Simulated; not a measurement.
# GeH (doublet): PBE, BLYP, r2SCAN, B97M-V, PBE0, B3LYP, wB97M-V, B2PLYP over vertical spin and charge gaps, def2-QZVPP, part 2 of 3

Gaussian basis; def2-QZVPP, all electrons in the functionals, frozen cores in the correlation of double hybrids and RPA.

## 14. B97M-V, charge 0, doublet

The input, in.yaml:

```yaml
crystal:
  periodic: [false, false, false]
  atoms:
    - {symbol: Ge, position_ang: [0.000000, 0.000000, 0.000000]}
    - {symbol: H, position_ang: [0.000000, 0.000000, 1.601240]}
basis:
  gaussian: {orbitals: "def2-QZVPP.json"}
magnetization: {spin_polarized: true, initial_magnetization: 1}
hamiltonian: {xc: {name: B97M-V}}
```

Command:

```
$ dft run in.yaml --threads 2 --pin off --events-out ev --progress --plain --max-ram 24576MiB --backend cuda --devices 0, --max-vram 18GiB
```

Log, cut to the lines that bear on the results:

```text
Functional definition: B97M-V
  name "B97M-V"
  cite "Mardirossian & Head-Gordon, J. Chem. Phys. 142, 074111 (2015) doi:10.1063/1.4907719"
  cite "Becke, J. Chem. Phys. 107, 8554 (1997) doi:10.1063/1.475007"
  cite "Vydrov & Van Voorhis, J. Chem. Phys. 133, 244103 (2010) doi:10.1063/1.3521275"
  # Of w^i u^j: cxij and so on, Table III.
[...]
  gx(w, u) = cx00 + cx01*u + cx02*u^2 + (cx10 + cx11*u)*w
[...]
  gos(w, u) = cos00 + cos01*u + cos03*u^3 + cos10*w + cos32*w^3*u^2
[...]
      + integral(e_c_pw_mod_opposite_spin*gos(b97_w_opposite, b97_u_opposite)) + vv10(b, c)
567 factors; their error is unknown
[...]
mean field -56522.88254981 eV, -2077.1776211198 hartree, gradient 1.5e-5 eV, S^2 0.753775; 3 other end points of the search recorded, 0 dependent functions left out
reference -56522.88259529 eV, -2077.1776227911 hartree; 17, 16 occupied and 102, 103 virtual orbitals, 567 factors
Total energy: -56522.88259529 eV, -2077.1776227911 hartree
```

Wall time 5 s (1 × H100 (card shared with other runs) with 2 threads of AMD EPYC 7R13, shared host); peak host memory 0.77 GiB.

From the report: ⟨S²⟩ of the determinant 0.754 (pure doublet: 0.75).

## 15. B97M-V, charge 0, quartet

in.yaml: that of step 14 with these lines changed.

```diff
@@ -7,3 +7,3 @@
   gaussian: {orbitals: "def2-QZVPP.json"}
-magnetization: {spin_polarized: true, initial_magnetization: 1}
+magnetization: {spin_polarized: true, initial_magnetization: 3}
 hamiltonian: {xc: {name: B97M-V}}
```

The command is unchanged.

Log, cut to the lines that bear on the results:

```text
Functional definition: B97M-V
  name "B97M-V"
  cite "Mardirossian & Head-Gordon, J. Chem. Phys. 142, 074111 (2015) doi:10.1063/1.4907719"
  cite "Becke, J. Chem. Phys. 107, 8554 (1997) doi:10.1063/1.475007"
  cite "Vydrov & Van Voorhis, J. Chem. Phys. 133, 244103 (2010) doi:10.1063/1.3521275"
  # Of w^i u^j: cxij and so on, Table III.
[...]
  gx(w, u) = cx00 + cx01*u + cx02*u^2 + (cx10 + cx11*u)*w
[...]
  gos(w, u) = cos00 + cos01*u + cos03*u^3 + cos10*w + cos32*w^3*u^2
[...]
      + integral(e_c_pw_mod_opposite_spin*gos(b97_w_opposite, b97_u_opposite)) + vv10(b, c)
567 factors; their error is unknown
[...]
mean field -56520.73582703 eV, -2077.0987305126 hartree, gradient 5.3e-5 eV, S^2 3.752661; 0 other end points of the search recorded, 0 dependent functions left out
reference -56520.73587569 eV, -2077.0987323009 hartree; 18, 15 occupied and 101, 104 virtual orbitals, 567 factors
Total energy: -56520.73587569 eV, -2077.0987323009 hartree
```

It took 2.3 s on 1 × H100 (card shared with other runs) with 2 threads of AMD EPYC 7R13, shared host; peak host memory 0.78 GiB.

From the report: ⟨S²⟩ of the determinant 3.753 (pure quartet: 3.75).

From charge 0, doublet: +207.1 kJ/mol.

## 16. B97M-V, charge 1, singlet

in.yaml: that of step 15 with these lines changed.

```diff
@@ -7,3 +7,3 @@
   gaussian: {orbitals: "def2-QZVPP.json"}
-magnetization: {spin_polarized: true, initial_magnetization: 3}
+total_charge: 1
 hamiltonian: {xc: {name: B97M-V}}
```

Same command.

Log, cut to the lines that bear on the results:

```text
Functional definition: B97M-V
  name "B97M-V"
  cite "Mardirossian & Head-Gordon, J. Chem. Phys. 142, 074111 (2015) doi:10.1063/1.4907719"
  cite "Becke, J. Chem. Phys. 107, 8554 (1997) doi:10.1063/1.475007"
  cite "Vydrov & Van Voorhis, J. Chem. Phys. 133, 244103 (2010) doi:10.1063/1.3521275"
  # Of w^i u^j: cxij and so on, Table III.
[...]
  gx(w, u) = cx00 + cx01*u + cx02*u^2 + (cx10 + cx11*u)*w
[...]
  gos(w, u) = cos00 + cos01*u + cos03*u^3 + cos10*w + cos32*w^3*u^2
[...]
      + integral(e_c_pw_mod_opposite_spin*gos(b97_w_opposite, b97_u_opposite)) + vv10(b, c)
567 factors; their error is unknown
[...]
mean field -56515.14649207 eV, -2076.8933262413 hartree, gradient 3.5e-5 eV, S^2 0.000000; 0 other end points of the search recorded, 0 dependent functions left out
reference -56515.14654063 eV, -2076.8933280258 hartree; 16, 16 occupied and 103, 103 virtual orbitals, 567 factors
Total energy: -56515.14654063 eV, -2076.8933280258 hartree
```

It took 4.1 s on 1 × H100 (card shared with other runs) with 2 threads of AMD EPYC 7R13, shared host; peak host memory 0.75 GiB.

From charge 0, doublet: +746.4 kJ/mol.

## 17. B97M-V, charge 1, triplet

in.yaml: that of step 16 with these lines changed.

```diff
@@ -8,2 +8,3 @@
 total_charge: 1
+magnetization: {spin_polarized: true, initial_magnetization: 2}
 hamiltonian: {xc: {name: B97M-V}}
```

Same command.

Log, cut to the lines that bear on the results:

```text
Functional definition: B97M-V
  name "B97M-V"
  cite "Mardirossian & Head-Gordon, J. Chem. Phys. 142, 074111 (2015) doi:10.1063/1.4907719"
  cite "Becke, J. Chem. Phys. 107, 8554 (1997) doi:10.1063/1.475007"
  cite "Vydrov & Van Voorhis, J. Chem. Phys. 133, 244103 (2010) doi:10.1063/1.3521275"
  # Of w^i u^j: cxij and so on, Table III.
[...]
  gx(w, u) = cx00 + cx01*u + cx02*u^2 + (cx10 + cx11*u)*w
[...]
  gos(w, u) = cos00 + cos01*u + cos03*u^3 + cos10*w + cos32*w^3*u^2
[...]
      + integral(e_c_pw_mod_opposite_spin*gos(b97_w_opposite, b97_u_opposite)) + vv10(b, c)
567 factors; their error is unknown
[...]
mean field -56512.69812622 eV, -2076.8033504561 hartree, gradient 6.6e-5 eV, S^2 2.003544; 3 other end points of the search recorded, 0 dependent functions left out
reference -56512.69818196 eV, -2076.8033525043 hartree; 17, 15 occupied and 102, 104 virtual orbitals, 567 factors
Total energy: -56512.69818196 eV, -2076.8033525043 hartree
```

It took 5.5 s on 1 × H100 (card shared with other runs) with 2 threads of AMD EPYC 7R13, shared host; peak host memory 0.78 GiB.

From the report: ⟨S²⟩ of the determinant 2.004 (pure triplet: 2.00).

From charge 0, doublet: +982.6 kJ/mol.

## 18. PBE0, charge 0, doublet

The input, in.yaml:

```yaml
crystal:
  periodic: [false, false, false]
  atoms:
    - {symbol: Ge, position_ang: [0.000000, 0.000000, 0.000000]}
    - {symbol: H, position_ang: [0.000000, 0.000000, 1.601240]}
basis:
  gaussian: {orbitals: "def2-QZVPP.json"}
magnetization: {spin_polarized: true, initial_magnetization: 1}
hamiltonian: {xc: {name: PBE0}}
output: {orbitals: {seedname: orbitals}}
```

Launched as before.

Log, cut to the lines that bear on the results:

```text
Functional definition: PBE0
  name "PBE0"
  cite "Adamo & Barone, J. Chem. Phys. 110, 6158 (1999) doi:10.1063/1.478522"
  cite "Perdew, Burke & Ernzerhof, Phys. Rev. Lett. 77, 3865 (1996) doi:10.1103/PhysRevLett.77.3865"
  parent pbe
[...]
614 factors; their error is unknown
[...]
mean field -56526.41244974 eV, -2077.3073425494 hartree, gradient 2.0e-5 eV, S^2 0.754390; 1 other end points of the search recorded, 0 dependent functions left out
reference -56526.41247372 eV, -2077.3073434307 hartree; 17, 16 occupied and 102, 103 virtual orbitals, 614 factors
Total energy: -56526.41247372 eV, -2077.3073434307 hartree
```

Wall time 3.5 s (1 × H100 (card shared with other runs) with 2 threads of AMD EPYC 7R13, shared host); peak host memory 0.76 GiB.

From the report: ⟨S²⟩ of the determinant 0.754 (pure doublet: 0.75).

## 19. PBE0, charge 0, quartet

in.yaml: that of step 18 with these lines changed.

```diff
@@ -7,3 +7,3 @@
   gaussian: {orbitals: "def2-QZVPP.json"}
-magnetization: {spin_polarized: true, initial_magnetization: 1}
+magnetization: {spin_polarized: true, initial_magnetization: 3}
 hamiltonian: {xc: {name: PBE0}}
```

The command is unchanged.

Log, cut to the lines that bear on the results:

```text
Functional definition: PBE0
  name "PBE0"
  cite "Adamo & Barone, J. Chem. Phys. 110, 6158 (1999) doi:10.1063/1.478522"
  cite "Perdew, Burke & Ernzerhof, Phys. Rev. Lett. 77, 3865 (1996) doi:10.1103/PhysRevLett.77.3865"
  parent pbe
[...]
614 factors; their error is unknown
[...]
mean field -56524.55771433 eV, -2077.2391822802 hartree, gradient 2.7e-5 eV, S^2 3.753335; 0 other end points of the search recorded, 0 dependent functions left out
reference -56524.55774075 eV, -2077.2391832514 hartree; 18, 15 occupied and 101, 104 virtual orbitals, 614 factors
Total energy: -56524.55774075 eV, -2077.2391832514 hartree
```

Wall time 2.7 s (1 × H100 (card shared with other runs) with 2 threads of AMD EPYC 7R13, shared host); peak host memory 0.77 GiB.

From the report: ⟨S²⟩ of the determinant 3.753 (pure quartet: 3.75).

From charge 0, doublet: +179.0 kJ/mol.

## 20. PBE0, charge 1, singlet

in.yaml: that of step 19 with these lines changed.

```diff
@@ -7,3 +7,3 @@
   gaussian: {orbitals: "def2-QZVPP.json"}
-magnetization: {spin_polarized: true, initial_magnetization: 3}
+total_charge: 1
 hamiltonian: {xc: {name: PBE0}}
```

Launched as before.

Log, cut to the lines that bear on the results:

```text
Functional definition: PBE0
  name "PBE0"
  cite "Adamo & Barone, J. Chem. Phys. 110, 6158 (1999) doi:10.1063/1.478522"
  cite "Perdew, Burke & Ernzerhof, Phys. Rev. Lett. 77, 3865 (1996) doi:10.1103/PhysRevLett.77.3865"
  parent pbe
[...]
614 factors; their error is unknown
[...]
mean field -56518.59196872 eV, -2077.0199451728 hartree, gradient 8.3e-6 eV, S^2 0.000000; 0 other end points of the search recorded, 0 dependent functions left out
reference -56518.59199324 eV, -2077.0199460739 hartree; 16, 16 occupied and 103, 103 virtual orbitals, 614 factors
Total energy: -56518.59199324 eV, -2077.0199460739 hartree
```

Run time: 2.4 s. Hardware: 1 × H100 (card shared with other runs) with 2 threads of AMD EPYC 7R13, shared host; peak host memory 0.76 GiB.

From charge 0, doublet: +754.6 kJ/mol.

## 21. PBE0, charge 1, triplet

in.yaml: that of step 20 with these lines changed.

```diff
@@ -8,2 +8,3 @@
 total_charge: 1
+magnetization: {spin_polarized: true, initial_magnetization: 2}
 hamiltonian: {xc: {name: PBE0}}
```

Same command.

Log, cut to the lines that bear on the results:

```text
Functional definition: PBE0
  name "PBE0"
  cite "Adamo & Barone, J. Chem. Phys. 110, 6158 (1999) doi:10.1063/1.478522"
  cite "Perdew, Burke & Ernzerhof, Phys. Rev. Lett. 77, 3865 (1996) doi:10.1103/PhysRevLett.77.3865"
  parent pbe
[...]
614 factors; their error is unknown
[...]
mean field -56516.39659280 eV, -2076.9392665958 hartree, gradient 1.8e-5 eV, S^2 2.007405; 0 other end points of the search recorded, 0 dependent functions left out
reference -56516.39662261 eV, -2076.9392676915 hartree; 17, 15 occupied and 102, 104 virtual orbitals, 614 factors
Total energy: -56516.39662261 eV, -2076.9392676915 hartree
```

It took 4.2 s on 1 × H100 (card shared with other runs) with 2 threads of AMD EPYC 7R13, shared host; peak host memory 0.75 GiB.

From the report: ⟨S²⟩ of the determinant 2.007 (pure triplet: 2.00).

From charge 0, doublet: +966.4 kJ/mol.

## 22. B3LYP, charge 0, doublet

The input, in.yaml:

```yaml
crystal:
  periodic: [false, false, false]
  atoms:
    - {symbol: Ge, position_ang: [0.000000, 0.000000, 0.000000]}
    - {symbol: H, position_ang: [0.000000, 0.000000, 1.601240]}
basis:
  gaussian: {orbitals: "def2-QZVPP.json"}
magnetization: {spin_polarized: true, initial_magnetization: 1}
hamiltonian: {xc: {name: B3LYP}}
```

Launched as before.

Log, cut to the lines that bear on the results:

```text
Functional definition: B3LYP
  name "B3LYP"
  cite "Stephens, Devlin, Chabalowski & Frisch, J. Phys. Chem. 98, 11623 (1994) doi:10.1021/j100096a001"
  cite "Becke, Phys. Rev. A 38, 3098 (1988) doi:10.1103/PhysRevA.38.3098"
  cite "Lee, Yang & Parr, Phys. Rev. B 37, 785 (1988) doi:10.1103/PhysRevB.37.785"
  cite "Vosko, Wilk & Nusair, Can. J. Phys. 58, 1200 (1980) doi:10.1139/p80-159"
[...]
614 factors; their error is unknown
[...]
mean field -56535.06811616 eV, -2077.6254324233 hartree, gradient 2.1e-5 eV, S^2 0.752761; 1 other end points of the search recorded, 0 dependent functions left out
reference -56535.06829011 eV, -2077.6254388161 hartree; 17, 16 occupied and 102, 103 virtual orbitals, 614 factors
Total energy: -56535.06829011 eV, -2077.6254388161 hartree
```

Run time: 3.5 s. Hardware: 1 × H100 (card shared with other runs) with 2 threads of AMD EPYC 7R13, shared host; peak host memory 0.77 GiB.

From the report: ⟨S²⟩ of the determinant 0.753 (pure doublet: 0.75).

## 23. B3LYP, charge 0, quartet

in.yaml: that of step 22 with these lines changed.

```diff
@@ -7,3 +7,3 @@
   gaussian: {orbitals: "def2-QZVPP.json"}
-magnetization: {spin_polarized: true, initial_magnetization: 1}
+magnetization: {spin_polarized: true, initial_magnetization: 3}
 hamiltonian: {xc: {name: B3LYP}}
```

Same command.

Log, cut to the lines that bear on the results:

```text
Functional definition: B3LYP
  name "B3LYP"
  cite "Stephens, Devlin, Chabalowski & Frisch, J. Phys. Chem. 98, 11623 (1994) doi:10.1021/j100096a001"
  cite "Becke, Phys. Rev. A 38, 3098 (1988) doi:10.1103/PhysRevA.38.3098"
  cite "Lee, Yang & Parr, Phys. Rev. B 37, 785 (1988) doi:10.1103/PhysRevB.37.785"
  cite "Vosko, Wilk & Nusair, Can. J. Phys. 58, 1200 (1980) doi:10.1139/p80-159"
[...]
614 factors; their error is unknown
[...]
mean field -56532.92571483 eV, -2077.5467006265 hartree, gradient 1.5e-5 eV, S^2 3.753005; 0 other end points of the search recorded, 0 dependent functions left out
reference -56532.92589214 eV, -2077.5467071428 hartree; 18, 15 occupied and 101, 104 virtual orbitals, 614 factors
Total energy: -56532.92589214 eV, -2077.5467071428 hartree
```

It took 2.5 s on 1 × H100 (card shared with other runs) with 2 threads of AMD EPYC 7R13, shared host; peak host memory 0.76 GiB.

From the report: ⟨S²⟩ of the determinant 3.753 (pure quartet: 3.75).

From charge 0, doublet: +206.7 kJ/mol.

## 24. B3LYP, charge 1, singlet

in.yaml: that of step 23 with these lines changed.

```diff
@@ -7,3 +7,3 @@
   gaussian: {orbitals: "def2-QZVPP.json"}
-magnetization: {spin_polarized: true, initial_magnetization: 3}
+total_charge: 1
 hamiltonian: {xc: {name: B3LYP}}
```

Same command.

Log, cut to the lines that bear on the results:

```text
Functional definition: B3LYP
  name "B3LYP"
  cite "Stephens, Devlin, Chabalowski & Frisch, J. Phys. Chem. 98, 11623 (1994) doi:10.1021/j100096a001"
  cite "Becke, Phys. Rev. A 38, 3098 (1988) doi:10.1103/PhysRevA.38.3098"
  cite "Lee, Yang & Parr, Phys. Rev. B 37, 785 (1988) doi:10.1103/PhysRevB.37.785"
  cite "Vosko, Wilk & Nusair, Can. J. Phys. 58, 1200 (1980) doi:10.1139/p80-159"
[...]
614 factors; their error is unknown
[...]
mean field -56527.25879118 eV, -2077.3384450238 hartree, gradient 3.3e-5 eV, S^2 0.000000; 0 other end points of the search recorded, 0 dependent functions left out
reference -56527.25897155 eV, -2077.3384516522 hartree; 16, 16 occupied and 103, 103 virtual orbitals, 614 factors
Total energy: -56527.25897155 eV, -2077.3384516522 hartree
```

Wall time 2.5 s (1 × H100 (card shared with other runs) with 2 threads of AMD EPYC 7R13, shared host); peak host memory 0.76 GiB.

From charge 0, doublet: +753.5 kJ/mol.

## 25. B3LYP, charge 1, triplet

in.yaml: that of step 24 with these lines changed.

```diff
@@ -8,2 +8,3 @@
 total_charge: 1
+magnetization: {spin_polarized: true, initial_magnetization: 2}
 hamiltonian: {xc: {name: B3LYP}}
```

Same command.

Log, cut to the lines that bear on the results:

```text
Functional definition: B3LYP
  name "B3LYP"
  cite "Stephens, Devlin, Chabalowski & Frisch, J. Phys. Chem. 98, 11623 (1994) doi:10.1021/j100096a001"
  cite "Becke, Phys. Rev. A 38, 3098 (1988) doi:10.1103/PhysRevA.38.3098"
  cite "Lee, Yang & Parr, Phys. Rev. B 37, 785 (1988) doi:10.1103/PhysRevB.37.785"
  cite "Vosko, Wilk & Nusair, Can. J. Phys. 58, 1200 (1980) doi:10.1139/p80-159"
[...]
614 factors; their error is unknown
[...]
mean field -56524.88307340 eV, -2077.2511390057 hartree, gradient 1.8e-5 eV, S^2 2.005798; 1 other end points of the search recorded, 0 dependent functions left out
reference -56524.88325540 eV, -2077.2511456941 hartree; 17, 15 occupied and 102, 104 virtual orbitals, 614 factors
Total energy: -56524.88325540 eV, -2077.2511456941 hartree
```

Wall time 3 s (1 × H100 (card shared with other runs) with 2 threads of AMD EPYC 7R13, shared host); peak host memory 0.76 GiB.

From the report: ⟨S²⟩ of the determinant 2.006 (pure triplet: 2.00).

From charge 0, doublet: +982.7 kJ/mol.

(Part 2 of 3 ends here.)
